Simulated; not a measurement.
# MoPt: trial inputs, part 2 of 2

Aim: change settings of a sound input for MoPt at random, sound and unsound, see how each run ends, and step back from each failure until it runs.

DFT PBE, scalar-relativistic, plane waves, PAW for the reference; the trials change it, as their inputs show. The steps go on from the part before.

These settings were drawn at random to show what each does; none of the numbers is a converged property of the crystal.

The input of step 2, to which the differences refer:

```yaml
crystal:
  lattice:
    - [2.8214747274, 0.0, 0.0]
    - [-1.4107373637, 2.44346879, 0.0]
    - [0.0, 0.0, 4.527088]
  atoms:
    - { symbol: Mo, position: [0.66666667, 0.33333333, 0.0] }
    - { symbol: Pt, position: [0.33333333, 0.66666667, 0.5] }
basis:
  ecutwfc: 420
kpoints:
  mp_grid: { grid: [6, 6, 4] }
hamiltonian:
  xc: pbe
scf:
  occupations: { method: gaussian, width: 0.1 }
output:
  forces: true
  stress: true
  eigenvalues: true
```

### Step 6. Trial 4

Contents of input.yaml:

```yaml
crystal:
  lattice:
    - [2.8214747274, 0.0, 0.0]
    - [-1.4107373637, 2.44346879, 0.0]
    - [0.0, 0.0, 4.527088]
  atoms:
    - { symbol: Mo, position: [0.6666666667, 0.3333333333, 0.0] }
    - { symbol: Pt, position: [0.3333333333, 0.6666666667, 0.5] }
total_charge: 0.5
basis:
  ecutwfc: 420
kpoints:
  mp_grid: { grid: [6, 6, 4] }
hamiltonian:
  xc: pbe
scf:
  occupations: { method: cold, width: 0.17 }
  convergence: { dr2_threshold: "1e-4 eV" }
output:
  forces: true
  stress: true
  eigenvalues: true
```

Launch:

```
$ dft run input.yaml --threads 1 --pin off --max-ram 1331MiB --backend cpu --events-out ev --progress --plain --runs-dir out
```

The log of the run (excerpt; [...] marks lines left out):

```text
Warning: scf.convergence.dr2_threshold = 1e-4 eV is looser than this run's default, which is 1e-7 eV or tighter. The error in the forces grows as the threshold's square root, so leave the key out unless less accurate forces are enough
Warning: output.stress: scf.convergence.dr2_threshold = 1e-4 eV is looser than the 2e-10 eV advised for a printed stress (1e-10 eV for each atom of the cell: 2). What an SCF threshold leaves in a stress goes as its square root, and in the free energy as the threshold itself, and one [...]
Warning: RAYON_NUM_THREADS=1 ignored (pool sized by the plan → 1); use --threads N
[...]
Pseudopotentials: kind: paw
Pseudopotential: Mo, paw, valence charge 14, recommended cutoff 420 eV (normal), Mo.paw
Pseudopotential: Pt, paw, valence charge 18, recommended cutoff 420 eV (normal), Pt.paw
Functional definition: PBE
[...]
Crystal: 2 atoms, lattice volume = 31.211 Å³
Basis set: ecut = 420 eV, 615 PW (Γ), exchange–correlation on 40×40×64 points (8 copies of the dense FFT grid, shifted against one another)
Bands: 20, of which v1, the nominal top of the filled ones, is band 16 counted from 1 (15 counted from 0)
[...]
SCF iter   6: F=-17490.275565 eV  HF=-17490.275567 eV  |F-HF|=2.21e-6  |Δ(HF+E_count)|=   1.19e-5  S|Δr|=    0.00e0  Δρ=8.84e-5  dr2=3.00e-6  ethr=1.61e-7  ⟨swp⟩=6.1  Hψ=1729  notcnv=0
[...]
SCF converged after 6 iterations
Stability not checked: this state was not tested for a lower state beside it, because cold or Methfessel-Paxton smearing, or corrected tetrahedra, fill the levels in a way that the test cannot read (fill_not_monotonic; see scf.lower_state_search)
Free energy (F): -17490.275565 eV
[...]
E sigma→0 (E₀):  -17490.275715 eV
Entropy (-TS):   0.000452 eV (0.226 meV/atom)
Fermi energy:    21.714046 eV
[...]
--- Forces (eV/Å), atoms counted from 1 ---
  atom   1  Mo    -0.00000000    -0.00000000     0.00000000
  atom   2  Pt     0.00000000     0.00000000     0.00000000
[...]
--- Stress (GPa, compression-positive) ---
        0.175833      -0.000000       0.000000
        0.000000       0.175833       0.000000
        0.000000       0.000000       3.840280
  P = ⅓ Tr σ = 1.3973 GPa (13.973 kbar)
--- Band table (eV; the first three rows and the last of 21) ---
  k-point 0: bands = ["-77.1361", "-39.4463", "-31.4387", "-31.1398", "-31.1398", "-13.5897", "-12.9120", "-12.9120", "12.9504", "15.7053", "18.2353", "18.2353", "19.4849", "19.6057", "19.6057", "21.1762", "21.1762", "22.4472", "23.9460", "23.9460"]
[...]
```

Run time: 5.2 s. Hardware: 1 thread of an x86-64 CPU, shared host; peak memory 0.32 GiB.

The run converges in 6 SCF iterations on 21 irreducible k-points: pressure 1.40 GPa (with the neutralising background of the charged cell), no gap on the mesh. It warns that the SCF threshold is loose for the forces; that the typed SCF threshold is loose for the stress.

### Step 7. Trial 5

Contents of input.yaml:

```yaml
crystal:
  lattice:
    - [2.8214747274, 0.0, 0.0]
    - [-1.4107373637, 2.44346879, 0.0]
    - [0.0, 0.0, 4.527088]
  atoms:
    - { symbol: Mo, position: [0.6666666667, 0.3333333333, 0.0] }
    - { symbol: Pt, position: [0.3333333333, 0.6666666667, 0.5] }
basis:
  ecutwfc: 420
kpoints:
  mp_grid: { grid: [3, 3, 1], shift: [0, 0, 0.5] }
hamiltonian:
  xc: pbe
scf:
  occupations: { method: gaussian, width: 0.1 }
output:
  forces: true
  stress: true
  eigenvalues: true
magnetization:
  spin_polarized: true
  initial_magnetization: 4.0
  spin_locking: { lock_magnetization: hard }
```

Launch:

```
$ dft run input.yaml --threads 1 --pin off --max-ram 1331MiB --backend cpu --events-out ev --progress --plain --runs-dir out
```

The log of the run (excerpt; [...] marks lines left out):

```text
Warning: output.stress: scf.convergence.dr2_threshold = 1e-7 eV (the SCF's general default) is looser than the 2e-10 eV advised for a printed stress (1e-10 eV for each atom of the cell: 2). What an SCF threshold leaves in a stress goes as its square root, and in the free energy as the [...]
Warning: RAYON_NUM_THREADS=1 ignored (pool sized by the plan → 1); use --threads N
[...]
Pseudopotentials: kind: paw
Pseudopotential: Mo, paw, valence charge 14, recommended cutoff 420 eV (normal), Mo.paw
Pseudopotential: Pt, paw, valence charge 18, recommended cutoff 420 eV (normal), Pt.paw
Functional definition: PBE
[...]
Crystal: 2 atoms, lattice volume = 31.211 Å³
Basis set: ecut = 420 eV, 615 PW (Γ), exchange–correlation on 40×40×64 points (8 copies of the dense FFT grid, shifted against one another)
Bands: 22, of which v1, the nominal top of the filled ones, is band 16 counted from 1 (15 counted from 0)
Symmetry: 12 space group operations
Space group: P-6m2 (ITA 187), of the structure as read, at distance tolerance 3.1e-5 Å
[...]
SCF converged after 10 iterations
Stability checked in part: among states of this total moment the steps that led to this state did not find it unstable. No probe was made; neither looks for a lower state of another moment (fixed_total_moment; see scf.lower_state_search)
Magnetization: 4.0000 μB (18.0000 up, 14.0000 down)
Absolute magnetization: 4.0000 μB (∫|ρ↑−ρ↓|, with the PAW one-centre terms)
Spin contamination: 0.0055 ħ² per cell (⟨S²⟩ above its minimum at these occupations)
Per-site moments (μB) at R_I (Å): [(2.2277802060036676, 1.1503651503418764), (1.0131589480324852, 1.1503651503418764)]
Free energy (F): -17475.760758 eV
[...]
E sigma→0 (E₀):  -17475.754185 eV
Entropy (-TS):   -0.013146 eV (-6.573 meV/atom)
Fermi energy:    22.066901 (↑ 23.433330, ↓ 20.700473) eV
[...]
--- Forces (eV/Å), atoms counted from 1 ---
  atom   1  Mo     0.00000000    -0.00000000     0.00000000
  atom   2  Pt     0.00000000     0.00000000     0.00000000
[...]
--- Stress (GPa, compression-positive) ---
       31.754917       0.000000       0.000000
        0.000000      31.754917       0.000000
        0.000000       0.000000      32.116070
  P = ⅓ Tr σ = 31.8753 GPa (318.753 kbar)
--- Band table (eV; the first three rows and the last of 6) ---
[... band rows left out ...]
[...]
```

Wall time 5.9 s (1 thread of an x86-64 CPU, shared host); peak memory 0.31 GiB.

The run converges in 10 SCF iterations on 3 irreducible k-points: energy 1.78 eV per atom above the reference, pressure 31.88 GPa, no gap on the mesh, cell moment 4.00 μB.

### Step 8. Trial 6

Contents of input.yaml:

```yaml
crystal:
  lattice:
    - [2.8214747274, 0.0, 0.0]
    - [-1.4107373637, 2.44346879, 0.0]
    - [0.0, 0.0, 4.527088]
  atoms:
    - { symbol: Mo, position: [0.6666666667, 0.3333333333, 0.0] }
    - { symbol: Pt, position: [0.3333333333, 0.6666666667, 0.5] }
basis:
  ecutwfc: 420
kpoints:
  mp_grid: { kspacing: 0.43 }
hamiltonian:
  xc: pbe
scf:
  occupations: { method: gaussian, width: 0.1 }
output:
  forces: true
  stress: true
  eigenvalues: true
```

Launch:

```
$ dft run input.yaml --threads 1 --pin off --max-ram 1331MiB --backend cpu --events-out ev --progress --plain --runs-dir out
```

The log of the run (excerpt; [...] marks lines left out):

```text
[...]
SCF converged after 7 iterations
Free energy (F): -17479.321568 eV
[...]
E sigma→0 (E₀):  -17479.313434 eV
Entropy (-TS):   -0.016267 eV (-8.134 meV/atom)
Fermi energy:    22.027926 eV
[...]
--- Forces (eV/Å), atoms counted from 1 ---
  atom   1  Mo     0.00000000    -0.00000000     0.00000000
  atom   2  Pt     0.00000000     0.00000000     0.00000000
[...]
--- Stress (GPa, compression-positive) ---
       -3.252954      -0.000000       0.000000
        0.000000      -3.252954       0.000000
        0.000000       0.000000       2.305585
  P = ⅓ Tr σ = -1.4001 GPa (-14.001 kbar)
--- Band table (eV; the first three rows and the last of 21) ---
  k-point 0: bands = ["-77.0776", "-39.1237", "-31.3663", "-31.0998", "-31.0998", "-13.2926", "-12.5864", "-12.5864", "12.7105", "15.6478", "18.1138", "18.1138", "19.5522", "19.5655", "19.5655", "21.3425", "21.3425", "22.2777", "24.1084", "24.1084"]
[...]
```

Wall time 5.7 s (1 thread of an x86-64 CPU, shared host); peak memory 0.31 GiB.

The run converges in 7 SCF iterations on 21 irreducible k-points: the reference's energy to 0.01 meV per atom, pressure -1.40 GPa, no gap on the mesh.

### Step 9. Results

The summary covers parts 1 to 2.

```
trial                                                                        keys drawn  first outcome  set back  last run, energy against the reference (per atom)  its CPU time
    1  the dispersion correction, the wavefunction cutoff, the SCF limits, the k-points      converged      none                                                n/a         3.5 s
    2                           the structure, the wavefunction cutoff, the occupations      converged      none                                            181 meV         2.5 s
    3                                      the band count, the k-points, the functional      converged      none                                                n/a           2 s
    4                                       the charge, the SCF limits, the occupations      converged      none                                                n/a         3.2 s
    5                                                   the k-points, the spin settings      converged      none                                            1.78 eV         3.2 s
    6                                                                      the k-points      converged      none                                           0.00 meV         2.6 s
```

Of the 6 drawn inputs in this table 6 converged at once. Energies (at zero smearing) are compared only where functional, U, dispersion, potentials, charge, fields and number of atoms are the reference's. Settings here are deliberately varied, not converged.
